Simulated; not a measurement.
# N2 on ZnSe (110), part 3 of 4

The task, for ZnSe: prepare the clean (110) slab, then find where and how strongly N2 adsorbs.

DFT PBEsol, scalar-relativistic, plane waves, PAW.

## (5) Start: N2, hollow (nearest Zn)

input.yaml reads:

```yaml
crystal:
  lattice:
    - [3.9832742437, 0.0, 0.0]
    - [0.0, 5.633200458, 0.0]
    - [0.0, 0.0, 26.0749113655]
  atoms:
    - { symbol: Zn, position: [0.5, 0.5, 0.3259838502] }
    - { symbol: Se, position: [0.0, 0.25, 0.3259838502] }
    - { symbol: Zn, position: [0.0, 0.0, 0.4023652075] }
    - { symbol: Se, position: [0.5, 0.75, 0.4023652075] }
    - { symbol: Zn, position: [0.5, 0.5034038436, 0.4822279699] }
    - { symbol: Se, position: [0.0, 0.2539503974, 0.4787582149] }
    - { symbol: Zn, position: [0.0, -0.0701196493, 0.5369375377] }
    - { symbol: Se, position: [0.5, 0.7298854975, 0.5611391137] }
    - { symbol: "N", position: [0.5, 0.196548733, 0.5304582808] }
    - { symbol: "N", position: [0.5, 0.196548733, 0.5726444261] }
basis:
  ecutwfc: 420
kpoints:
  mp_grid: { grid: [7, 5, 1] }
hamiltonian:
  xc: pbesol
scf:
  occupations: { method: gaussian, width: 0.05 }
output:
  forces: true
  eigenvalues: true
  write_density: true
  write_potential: true
  elf: true
  volumetric_format: npy
relax:
  adjacent_minimum: "off"
  f_tol: 0.03
  max_steps: 70
  constraints: [{ sites: [0, 1, 2, 3] }]
efield:
  axis: 3
  dipole_correction: true
  ramp_width: 0.04
```

On the command line:

```bash
$ dft run input.yaml --threads 4 --pin off --max-ram 10240MiB --backend cpu --events-out ev --progress --plain --runs-dir out
```

Log:

```text
Warning: RAYON_NUM_THREADS=4 ignored (pool sized by the plan → 4); use --threads N
[... 8 set-up lines as earlier in the session ...]
Crystal: 10 atoms, lattice volume = 585.084 Å³
Basis set: ecut = 420 eV, 11489 PW (Γ), exchange–correlation on 54×80×360 points (8 copies of the dense FFT grid, shifted against one another)
Bands: 74, of which v1, the nominal top of the filled ones, is band 61 counted from 1 (60 counted from 0)
[... 2 set-up lines as earlier in the session ...]
k-points: 12 of 35 (time reversal used)
[... 13 set-up lines as earlier in the session ...]
SCF iter   1: F=—  HF=-35577.574743 eV  |F-HF|=—  |Δ(HF+E_count)|=         —  Δρ=3.63e-3  dr2=1.04e-1  ethr=1.77e-3  p=-0.050 e·Å  D=-1.56e-2 V/Å  ΔV_dip=0.41 eV  dr2_dipole=2.25e-3  V_vac-E_F(+/−)=4.94/4.53 eV  ⟨swp⟩=9.0  Hψ=4154  notcnv=0  defer=28
efield: sawtooth ramp at fractional position 0.9293 (placed from the atoms, in the widest stretch of the axis that holds none; the zero of the levels goes with the place), width 0.0400; the density the first Hamiltonian is built on has a dipole p = -0.050 e·Å; the dipole correction subtracts the counter field D = -1.56e-2 V/Å, which shifts the + side's vacuum level by +0.41 eV against the − side's; the planar-averaged density in the ramp window peaks in size at 7.2e-6 e/Å³
preconditioner: auto → Resta (q_TF=auto, 2.101 Å⁻¹)  ε∞=2.6  [insulator: Δε(μ)=1.492 eV  Ē_g=10.841 eV  σ=0.050 eV  W_gap=1.00  n_scr=96 (ndim 8)  ℏωp=13.9 eV  f_vac=0.652  D(μ)=0.00/eV (n_scr^D=0)  ε∞_Penn≈2.6  vacuum switching on, ρ_ref=8.5e-3 e/Å³]
SCF iter   2: F=—  HF=-35577.560387 eV  |F-HF|=—  |Δ(HF+E_count)|=   1.44e-2  Δρ=1.59e-3  dr2=1.56e-2  ethr=8.54e-5  p=-0.070 e·Å  D=-2.16e-2 V/Å  ΔV_dip=0.56 eV  dr2_dipole=7.05e-4  V_vac-E_F(+/−)=5.07/4.51 eV  ⟨swp⟩=2.2  Hψ=1601  notcnv=0  defer=81
SCF iter   3: F=—  HF=-35577.561485 eV  |F-HF|=—  |Δ(HF+E_count)|=   1.10e-3  Δρ=1.03e-3  dr2=7.91e-3  ethr=1.28e-5  p=-0.053 e·Å  D=-1.64e-2 V/Å  ΔV_dip=0.43 eV  dr2_dipole=9.84e-4  V_vac-E_F(+/−)=4.99/4.57 eV  ⟨swp⟩=2.0  Hψ=1494  notcnv=0  defer=81
SCF iter   4: F=—  HF=-35577.562104 eV  |F-HF|=—  |Δ(HF+E_count)|=   6.19e-4  Δρ=4.73e-4  dr2=1.87e-3  ethr=6.49e-6  p=-0.064 e·Å  D=-1.99e-2 V/Å  ΔV_dip=0.52 eV  dr2_dipole=2.01e-4  V_vac-E_F(+/−)=5.03/4.51 eV  ⟨swp⟩=2.0  Hψ=1390  notcnv=0  defer=81
SCF iter   5: F=—  HF=-35577.562097 eV  |F-HF|=—  |Δ(HF+E_count)|=   7.20e-6  Δρ=1.57e-4  dr2=1.32e-4  ethr=1.54e-6  p=-0.061 e·Å  D=-1.88e-2 V/Å  ΔV_dip=0.49 eV  dr2_dipole=1.17e-6  V_vac-E_F(+/−)=5.01/4.52 eV  ⟨swp⟩=2.0  Hψ=1377  notcnv=0  defer=81
SCF iter   6: F=-35577.562123 eV  HF=-35577.562117 eV  |F-HF|=5.52e-6  |Δ(HF+E_count)|=   2.07e-5  Δρ=6.04e-5  dr2=2.06e-5  ethr=1.84e-8  p=-0.061 e·Å  D=-1.89e-2 V/Å  ΔV_dip=0.49 eV  dr2_dipole=3.45e-8  V_vac-E_F(+/−)=5.02/4.52 eV  ⟨swp⟩=27.0  Hψ=10026  notcnv=0
SCF 1 converged in 6 iterations: F = -35577.562123 eV  dr2 = 2.06e-5
relax step   1: F+E_penalty+E_count = -35577.56212295 eV  Δ(F+E_penalty+E_count) = +0.000e0 eV  max|allowed force component| = 3.691e0 eV/Å  Δτ_max = 0.0000 Å  (6 SCF iters, dr2 threshold 2.25e-5 eV, accepted)
[... from here on, the SCF cycles and remarks between the steps are left out ...]
relax step   2: F+E_penalty+E_count = -35578.44118488 eV  Δ(F+E_penalty+E_count) = -8.791e-1 eV  max|allowed force component| = 2.758e0 eV/Å  Δτ_max = 0.1966 Å  (6 SCF iters, dr2 threshold 1.00e-4 eV, accepted)
relax step   3: F+E_penalty+E_count = -35579.04826464 eV  Δ(F+E_penalty+E_count) = -6.071e-1 eV  max|allowed force component| = 3.501e0 eV/Å  Δτ_max = 0.1950 Å  (6 SCF iters, dr2 threshold 1.00e-4 eV, accepted)
relax step   4: F+E_penalty+E_count = -35579.51277607 eV  Δ(F+E_penalty+E_count) = -4.645e-1 eV  max|allowed force component| = 2.519e0 eV/Å  Δτ_max = 0.1948 Å  (6 SCF iters, dr2 threshold 1.00e-4 eV, accepted)
relax step   5: F+E_penalty+E_count = -35579.89069504 eV  Δ(F+E_penalty+E_count) = -3.779e-1 eV  max|allowed force component| = 1.118e0 eV/Å  Δτ_max = 0.1950 Å  (6 SCF iters, dr2 threshold 1.00e-4 eV, accepted)
relax step   6: F+E_penalty+E_count = -35580.18503973 eV  Δ(F+E_penalty+E_count) = -2.943e-1 eV  max|allowed force component| = 7.738e-1 eV/Å  Δτ_max = 0.1945 Å  (6 SCF iters, dr2 threshold 1.00e-4 eV, accepted)
relax step   7: F+E_penalty+E_count = -35580.40134815 eV  Δ(F+E_penalty+E_count) = -2.163e-1 eV  max|allowed force component| = 1.026e0 eV/Å  Δτ_max = 0.1966 Å  (6 SCF iters, dr2 threshold 1.00e-4 eV, accepted)
relax step   8: F+E_penalty+E_count = -35580.57453600 eV  Δ(F+E_penalty+E_count) = -1.732e-1 eV  max|allowed force component| = 6.654e-1 eV/Å  Δτ_max = 0.2000 Å  (6 SCF iters, dr2 threshold 1.00e-4 eV, accepted)
relax step   9: F+E_penalty+E_count = -35580.71139076 eV  Δ(F+E_penalty+E_count) = -1.369e-1 eV  max|allowed force component| = 5.450e-1 eV/Å  Δτ_max = 0.2000 Å  (6 SCF iters, dr2 threshold 1.00e-4 eV, accepted)
relax step  10: F+E_penalty+E_count = -35580.81533614 eV  Δ(F+E_penalty+E_count) = -1.039e-1 eV  max|allowed force component| = 3.607e-1 eV/Å  Δτ_max = 0.1992 Å  (6 SCF iters, dr2 threshold 1.00e-4 eV, accepted)
relax step  11: F+E_penalty+E_count = -35580.89592586 eV  Δ(F+E_penalty+E_count) = -8.059e-2 eV  max|allowed force component| = 2.602e-1 eV/Å  Δτ_max = 0.2000 Å  (6 SCF iters, dr2 threshold 5.70e-5 eV, accepted)
relax step  12: F+E_penalty+E_count = -35580.95744623 eV  Δ(F+E_penalty+E_count) = -6.152e-2 eV  max|allowed force component| = 2.314e-1 eV/Å  Δτ_max = 0.2000 Å  (6 SCF iters, dr2 threshold 2.97e-5 eV, accepted)
relax step  13: F+E_penalty+E_count = -35581.00216961 eV  Δ(F+E_penalty+E_count) = -4.472e-2 eV  max|allowed force component| = 1.147e-1 eV/Å  Δτ_max = 0.1948 Å  (6 SCF iters, dr2 threshold 2.79e-5 eV, accepted)
relax step  14: F+E_penalty+E_count = -35581.03455781 eV  Δ(F+E_penalty+E_count) = -3.239e-2 eV  max|allowed force component| = 1.160e-1 eV/Å  Δτ_max = 0.1946 Å  (9 SCF iters, dr2 threshold 3.23e-6 eV, accepted)
relax step  15: F+E_penalty+E_count = -35581.05454234 eV  Δ(F+E_penalty+E_count) = -1.998e-2 eV  max|allowed force component| = 6.565e-1 eV/Å  Δτ_max = 0.1961 Å  (7 SCF iters, dr2 threshold 3.31e-6 eV, accepted)
relax step  16: F+E_penalty+E_count = -35581.07090182 eV  Δ(F+E_penalty+E_count) = -1.636e-2 eV  max|allowed force component| = 4.007e-1 eV/Å  Δτ_max = 0.1977 Å  (6 SCF iters, dr2 threshold 1.00e-4 eV, accepted)
relax step  17: F+E_penalty+E_count = -35581.08209951 eV  Δ(F+E_penalty+E_count) = -1.120e-2 eV  max|allowed force component| = 3.321e-2 eV/Å  Δτ_max = 0.1775 Å  (6 SCF iters, dr2 threshold 5.98e-5 eV, accepted)
relax step  18: F+E_penalty+E_count = -35581.08210218 eV  Δ(F+E_penalty+E_count) = -2.674e-6 eV  max|allowed force component| = 3.402e-2 eV/Å  Δτ_max = 0.0000 Å  (6 SCF iters, accepted)
relax step  19: F+E_penalty+E_count = -35581.08610381 eV  Δ(F+E_penalty+E_count) = -4.002e-3 eV  max|allowed force component| = 8.419e-1 eV/Å  Δτ_max = 0.1951 Å  (9 SCF iters, accepted)
relax step  20: F+E_penalty+E_count = -35581.09149244 eV  Δ(F+E_penalty+E_count) = -5.389e-3 eV  max|allowed force component| = 7.992e-2 eV/Å  Δτ_max = 0.1397 Å  (5 SCF iters, dr2 threshold 1.00e-4 eV, accepted)
relax step  21: F+E_penalty+E_count = -35581.09319377 eV  Δ(F+E_penalty+E_count) = -1.701e-3 eV  max|allowed force component| = 1.888e-1 eV/Å  Δτ_max = 0.1376 Å  (8 SCF iters, accepted)
relax step  22: F+E_penalty+E_count = -35581.09409430 eV  Δ(F+E_penalty+E_count) = -9.005e-4 eV  max|allowed force component| = 3.164e-1 eV/Å  Δτ_max = 0.1518 Å  (7 SCF iters, dr2 threshold 2.23e-6 eV, accepted)
relax step  23: F+E_penalty+E_count = -35581.09409195 eV  Δ(F+E_penalty+E_count) = +2.352e-6 eV  max|allowed force component| = 4.491e-1 eV/Å  Δτ_max = 0.0855 Å  (5 SCF iters, dr2 threshold 1.00e-4 eV, rejected (line search))
relax step  24: F+E_penalty+E_count = -35581.09409431 eV  Δ(F+E_penalty+E_count) = -2.583e-9 eV  max|allowed force component| = 3.164e-1 eV/Å  Δτ_max = 0.0000 Å  (8 SCF iters, accepted)
relax step  25: F+E_penalty+E_count = -35581.09414130 eV  Δ(F+E_penalty+E_count) = -4.700e-5 eV  max|allowed force component| = 4.342e-1 eV/Å  Δτ_max = 0.0818 Å  (5 SCF iters, dr2 threshold 1.00e-4 eV, accepted)
relax step  26: F+E_penalty+E_count = -35581.09488666 eV  Δ(F+E_penalty+E_count) = -7.454e-4 eV  max|allowed force component| = 1.322e-1 eV/Å  Δτ_max = 0.0183 Å  (4 SCF iters, dr2 threshold 1.00e-4 eV, accepted)
relax step  27: F+E_penalty+E_count = -35581.09507720 eV  Δ(F+E_penalty+E_count) = -1.905e-4 eV  max|allowed force component| = 2.617e-3 eV/Å  Δτ_max = 0.0282 Å  (5 SCF iters, dr2 threshold 1.62e-6 eV, accepted)
relax step  28: F+E_penalty+E_count = -35581.09507861 eV  Δ(F+E_penalty+E_count) = -1.409e-6 eV  max|allowed force component| = 2.883e-3 eV/Å  Δτ_max = 0.0000 Å  (3 SCF iters, accepted)
relax step  29: F+E_penalty+E_count = -35581.09502581 eV  Δ(F+E_penalty+E_count) = +5.280e-5 eV  max|allowed force component| = 2.738e-1 eV/Å  Δτ_max = 0.0705 Å  (7 SCF iters, rejected (line search))
relax step  30: F+E_penalty+E_count = -35581.09520866 eV  Δ(F+E_penalty+E_count) = -1.301e-4 eV  max|allowed force component| = 3.561e-2 eV/Å  Δτ_max = 0.0339 Å  (7 SCF iters, accepted)
relax step  31: F+E_penalty+E_count = -35581.09508189 eV  Δ(F+E_penalty+E_count) = +1.268e-4 eV  max|allowed force component| = 3.344e-1 eV/Å  Δτ_max = 0.0978 Å  (7 SCF iters, dr2 threshold 1.27e-6 eV, rejected (line search))
relax step  32: F+E_penalty+E_count = -35581.09536846 eV  Δ(F+E_penalty+E_count) = -1.598e-4 eV  max|allowed force component| = 7.270e-2 eV/Å  Δτ_max = 0.0477 Å  (7 SCF iters, accepted)
relax step  33: F+E_penalty+E_count = -35581.09547047 eV  Δ(F+E_penalty+E_count) = -1.020e-4 eV  max|allowed force component| = 1.372e-1 eV/Å  Δτ_max = 0.0479 Å  (5 SCF iters, dr2 threshold 5.29e-6 eV, accepted)
relax step  34: F+E_penalty+E_count = -35581.09555516 eV  Δ(F+E_penalty+E_count) = -8.469e-5 eV  max|allowed force component| = 7.665e-2 eV/Å  Δτ_max = 0.0179 Å  (4 SCF iters, dr2 threshold 1.88e-5 eV, accepted)
relax step  35: F+E_penalty+E_count = -35581.09572600 eV  Δ(F+E_penalty+E_count) = -1.708e-4 eV  max|allowed force component| = 5.927e-2 eV/Å  Δτ_max = 0.0526 Å  (6 SCF iters, dr2 threshold 1.83e-6 eV, accepted)
relax step  36: F+E_penalty+E_count = -35581.09545553 eV  Δ(F+E_penalty+E_count) = +2.705e-4 eV  max|allowed force component| = 3.452e-1 eV/Å  Δτ_max = 0.1290 Å  (7 SCF iters, dr2 threshold 1.10e-6 eV, rejected (line search))
relax step  37: F+E_penalty+E_count = -35581.09574757 eV  Δ(F+E_penalty+E_count) = -2.157e-5 eV  max|allowed force component| = 4.255e-2 eV/Å  Δτ_max = 0.0062 Å  (7 SCF iters, accepted)
relax step  38: F+E_penalty+E_count = -35581.09589474 eV  Δ(F+E_penalty+E_count) = -1.472e-4 eV  max|allowed force component| = 9.064e-2 eV/Å  Δτ_max = 0.0835 Å  (7 SCF iters, dr2 threshold 9.34e-7 eV, accepted)
relax step  39: F+E_penalty+E_count = -35581.09593310 eV  Δ(F+E_penalty+E_count) = -3.836e-5 eV  max|allowed force component| = 9.826e-2 eV/Å  Δτ_max = 0.0180 Å  (5 SCF iters, dr2 threshold 4.24e-6 eV, accepted)
relax step  40: F+E_penalty+E_count = -35581.09600624 eV  Δ(F+E_penalty+E_count) = -7.314e-5 eV  max|allowed force component| = 6.861e-2 eV/Å  Δτ_max = 0.0306 Å  (5 SCF iters, dr2 threshold 9.65e-6 eV, accepted)
relax step  41: F+E_penalty+E_count = -35581.09607254 eV  Δ(F+E_penalty+E_count) = -6.631e-5 eV  max|allowed force component| = 4.040e-3 eV/Å  Δτ_max = 0.0373 Å  (6 SCF iters, dr2 threshold 2.30e-6 eV, accepted)
relax step  42: F+E_penalty+E_count = -35581.09607290 eV  Δ(F+E_penalty+E_count) = -3.525e-7 eV  max|allowed force component| = 4.133e-3 eV/Å  Δτ_max = 0.0000 Å  (3 SCF iters, accepted)
relax step  43: F+E_penalty+E_count = -35581.09610075 eV  Δ(F+E_penalty+E_count) = -2.785e-5 eV  max|allowed force component| = 6.558e-3 eV/Å  Δτ_max = 0.0364 Å  (7 SCF iters, accepted)
relax step  44: F+E_penalty+E_count = -35581.09612020 eV  Δ(F+E_penalty+E_count) = -1.945e-5 eV  max|allowed force component| = 2.295e-2 eV/Å  Δτ_max = 0.0419 Å  (7 SCF iters, accepted)
WARN: The output density's exchange-correlation potential varies sharply where the density is thin. Do not read a vacuum level from v_tot or v_xc, or from such a field of the output density. On a cell that repeats whose density bears no net charge and no dipole along the vacuum's axis use v_es (v_loc + v_h of the components); under efield.dipole_correction with no amplitude use v_es + v_field, which holds any external_charges[].barrier, or the levels of the report's work_function block, which leave it out; under a non-zero efield.amplitude the vacuum is tilted and has no level; on a cell that repeats and bears such a dipole with no correction it is tilted too, and efield.dipole_correction with no amplitude gives each side of its ramp a level where efield: is served; in a cell that repeats whose density bears a net charge (total_charge, or a fill off its count) it is curved and has none; of a slab under crystal.periodic whose density bears no net charge use v_es, which has a level on each side, short of where the two are joined; of another it falls or rises all the way out and has none; of a slab beside external_charges read slab_vacuum_level instead, which it has where they leave it neutral. The grid or the basis barely resolves most such structure, and the values can differ between equally converged runs; as a rule a tighter scf.convergence.dr2_threshold does not remove it. Where the density itself ripples (under the LDA too) a higher basis.ecutwfc lessens it. The files hold the spikes' plane waves up to the density's cutoff. Files: v_tot_of_output_density and the like, and their columns of v_z.tsv (output.write_potential); v_xc_of_output_density and the like, and their columns of v_comp_z.tsv (output.write_potential_components). Measured: with its Gaussian average of σ = 0.25 Å subtracted twice, the exchange-correlation potential is over 0.1 eV at 1665 of the grid points where the equally averaged density (valence and model cores) is under 1e-3 e/Å³, and 1.19 eV at the most among them, at an averaged density of 7.8e-4 e/Å³. The input density's (outcome.potential() and, of a run that writes arrays, v_tot and v_xc) is over 0.1 eV, so measured, at 1611 points of its own thin density, 1.18 eV at the most. See output.write_potential in the manual, Limitations
SCF converged after 7 iterations
Free energy (F): -35581.096120 eV
Harris-Foulkes:  -35581.096120 eV  (|F-HF|=2.17e-8)
Internal energy: -35581.096120 eV  (E = F + TS)
E sigma→0 (E₀):  -35581.096120 eV
Fermi energy:    -0.617283 eV
Dipole field:    D = -0.013741 V/Å  (p = -0.044430 e·Å, saw-weighted, corrected)
Work function:   Φ+ = 4.9056 eV   Φ− = 4.5474 eV
Levels:          The Fermi level and band energies are counted from a zero that moves with the ramp; work functions are not
--- Per-component energies (eV) ---
  E_band       = -2532.771437
  E_kinetic    = 1247.917899
  E_local      = -125941.419076  (includes V_loc(G=0)·N_el)
  E_nonlocal   = 187.506249
  E_hartree    = 61734.338735
  E_xc         = -1066.992018
  E_vxc        = -743.166143  (∫ρ·V_xc dr)
  E_paw        = -14880.642287  (= ΣΔE_a)
  E_vpaw       = -752.793309  (= ΣTr[D̂ρ^β])
  E_aug_tail   = -0.003597  (compensation charges beyond the density's cutoff)
  E_efield     = 0.000305  (sawtooth field / dipole correction)
  E_vefield    = 0.491933  (∫n·V_field dr)
  E_ewald      = 43130.918249
  E_core_change = 7.279419  (= ΣΔE_core)
  E_smearing   = -0.000000  (= −TS)
  E_closure    = -0.000000  (closes the sum)
  Σ components = -35581.096120   (vs F -35581.096120, Δ=0.00e0)
--- Forces (eV/Å), atoms counted from 1 ---
  atom   1  Zn     0.00000000    -1.04318639     1.07892567
  atom   2  Se     0.00000000     0.51597928    -0.88042292
  atom   3  Zn     0.00000000     0.26699840    -0.05916128
  atom   4  Se     0.00000000     0.25951933    -0.14294321
  atom   5  Zn     0.00000000    -0.00024322     0.00034486
  atom   6  Se     0.00000000     0.00192488     0.00098687
  atom   7  Zn     0.00000000     0.00134168     0.00149961
  atom   8  Se     0.00000000    -0.00213708     0.00000034
  atom   9  N      0.00000000     0.01347553     0.02295057
  atom  10  N      0.00000000    -0.01370619    -0.02230058
  max |Σ_I F_I| component: 1.20e-4 eV/Å
--- Band table (eV; the first three rows and the last of 12) ---
  k-point 0: bands = ["-48.3111", "-48.3071", "-48.3040", "-48.3028", "-48.3023", "-48.2963", "-48.2890", "-48.2846", "-48.2755", "-48.2718", "-47.9528", "-47.9448", "-47.9149", "-47.8905", "-47.8848", "-47.7547", "-47.7536", "-47.6649", "-47.6493", "-47.6251", "-23.9896", "-14.4818", "-13.9126", "-13.4969", "-13.1871", "-9.2988", "-8.0060", "-7.9852", "-7.8703", "-7.8399", "-7.8394", "-7.8080", "-7.7688", "-7.7648", "-7.7424", "-7.6807", "-7.6444", "-7.6120", "-7.6091", "-7.5909", "-7.5652", "-7.5335", "-7.4937", "-7.4859", "-7.4731", "-7.4203", "-7.3568", "-7.3155", "-6.1361", "-5.9282", "-5.2615", "-4.6960", "-3.9480", "-3.2960", "-3.2349", "-3.1437", "-2.5130", "-1.9949", "-1.6641", "-1.5938", "-1.3231", "0.0886", "1.4145", "1.8336", "2.0563", "2.4387", "2.5003", "2.7729", "3.2027", "3.7371", "3.8537", "4.4052", "4.4764", "4.6833"]
[... 3 lines left out ...]
--- Relaxed structure (44 steps of the walk, 40 accepted, 0 SCFs on fresh bases) ---
  F+E_penalty+E_count = -35581.09612020 eV   max|allowed force component| = 2.295e-2 eV/Å
  atoms:
    - { symbol: Zn, position: [0.5, 0.5, 0.3259838501999999] }
    - { symbol: Se, position: [0.0, 0.25, 0.3259838501999999] }
    - { symbol: Zn, position: [0.0, 0.0, 0.40236520749999993] }
    - { symbol: Se, position: [0.5, 0.75, 0.40236520749999993] }
    - { symbol: Zn, position: [0.5, 0.5029444321289042, 0.48203116131227186] }
    - { symbol: Se, position: [0.0, 0.25418299652916604, 0.4786930365393896] }
    - { symbol: Zn, position: [0.0, -0.07003178107651999, 0.5369361227895995] }
    - { symbol: Se, position: [0.5, 0.7298090110750244, 0.560948459816473] }
    - { symbol: N, position: [0.5, 0.26307688192506984, 0.6753053998677502] }
    - { symbol: N, position: [0.5, 0.3665826468064097, 0.7110870045473693] }
```

It took 7.2 min on 4 threads of Intel Xeon Platinum 8488C (Sapphire Rapids), shared host; peak memory 1.7 GiB.

Relaxation path:

| step | energy from step 1 (eV/cell) | largest force component (eV/Å) |
| --- | --- | --- |
| 1 | 0.0000 | 3.6907 |
| 2 | -0.8791 | 2.7578 |
| 3 | -1.4861 | 3.5010 |
| 4 | -1.9507 | 2.5186 |
| 5 | -2.3286 | 1.1180 |
| 6 | -2.6229 | 0.7738 |
| 7 | -2.8392 | 1.0256 |
| 8 | -3.0124 | 0.6654 |
| 9 | -3.1493 | 0.5450 |
| 10 | -3.2532 | 0.3607 |
| 11 | -3.3338 | 0.2602 |
| 12 | -3.3953 | 0.2314 |
| 13 | -3.4400 | 0.1147 |
| 14 | -3.4724 | 0.1160 |
| 15 | -3.4924 | 0.6565 |
| 16 | -3.5088 | 0.4007 |
| 17 | -3.5200 | 0.0332 |
| 18 | -3.5200 | 0.0340 |
| 19 | -3.5240 | 0.8419 |
| 20 | -3.5294 | 0.0799 |
| 21 | -3.5311 | 0.1888 |
| 22 | -3.5320 | 0.3164 |
| 23 | -3.5320 | 0.4491 |
| 24 | -3.5320 | 0.3164 |
| 25 | -3.5320 | 0.4342 |
| 26 | -3.5328 | 0.1322 |
| 27 | -3.5330 | 0.0026 |
| 28 | -3.5330 | 0.0029 |
| 29 | -3.5329 | 0.2738 |
| 30 | -3.5331 | 0.0356 |
| 31 | -3.5330 | 0.3344 |
| 32 | -3.5332 | 0.0727 |
| 33 | -3.5333 | 0.1372 |
| 34 | -3.5334 | 0.0766 |
| 35 | -3.5336 | 0.0593 |
| 36 | -3.5333 | 0.3452 |
| 37 | -3.5336 | 0.0426 |
| 38 | -3.5338 | 0.0906 |
| 39 | -3.5338 | 0.0983 |
| 40 | -3.5339 | 0.0686 |
| 41 | -3.5339 | 0.0040 |
| 42 | -3.5339 | 0.0041 |
| 43 | -3.5340 | 0.0066 |
| 44 | -3.5340 | 0.0230 |

Step 1 is the start. Steps 23, 29, 31, 36 were tried and not accepted.

From the log: gap on the mesh 1.41 eV; ionisation potential 5.61 eV (top face), 5.25 eV (bottom face); electron affinity 4.20 eV (top face), 3.84 eV (bottom face); dipole along +c -0.044 e·Å per cell.

Density in a lattice plane of the grid's cell (edges 5.63 and 26.07 Å, at 0.500 of the third edge), which holds Zn and Se and N.

Ten even steps from '0' (0.00 e/Å³) to '9' (8.45 e/Å³):
```
000000
000000
000000
000000
000000
005000
000000
000000
000092
000700
000000
000098
000200
000100
000000
000000
000000
000000
000000
000000
```
Columns run along the first of these edges and rows up along the second, over one cell in 6 and 20 even steps from the bottom left corner. Atoms in the plane (fractional): Zn at (0.50, 0.33), Se at (0.75, 0.40), Zn at (0.50, 0.48), Se at (0.73, 0.56), N at (0.26, 0.68), N at (0.37, 0.71).

ELF in the same plane.

Ten even steps from ' ' (0.00) to '@' (0.96):
```
            
            
            
    ....    
  --@@@@--  
::**++%%::  
..@@@@..    
::    **@@%%
==    ##++##
    ..  ::::
    ....==++
++    ++++++
    ....--++
    ......  
            
            
            
            
            
            
```
Columns run along the first of these edges and rows up along the second, over one cell in 6 and 20 even steps from the bottom left corner. Atoms in the plane (fractional): Zn at (0.50, 0.33), Se at (0.75, 0.40), Zn at (0.50, 0.48), Se at (0.73, 0.56), N at (0.26, 0.68), N at (0.37, 0.71).

Both are smooth fields of the valence electrons: close to the nuclei they are not physical.

The highest ELF values outside the cores: 0.97 beside N, off the lines to its neighbours, 0.7 Å from N; 0.89 beside Se, off the lines to its neighbours, 1.0 Å from Se; 0.84 between the atoms, 0.6 Å from N.

[end of part 3 of 4]
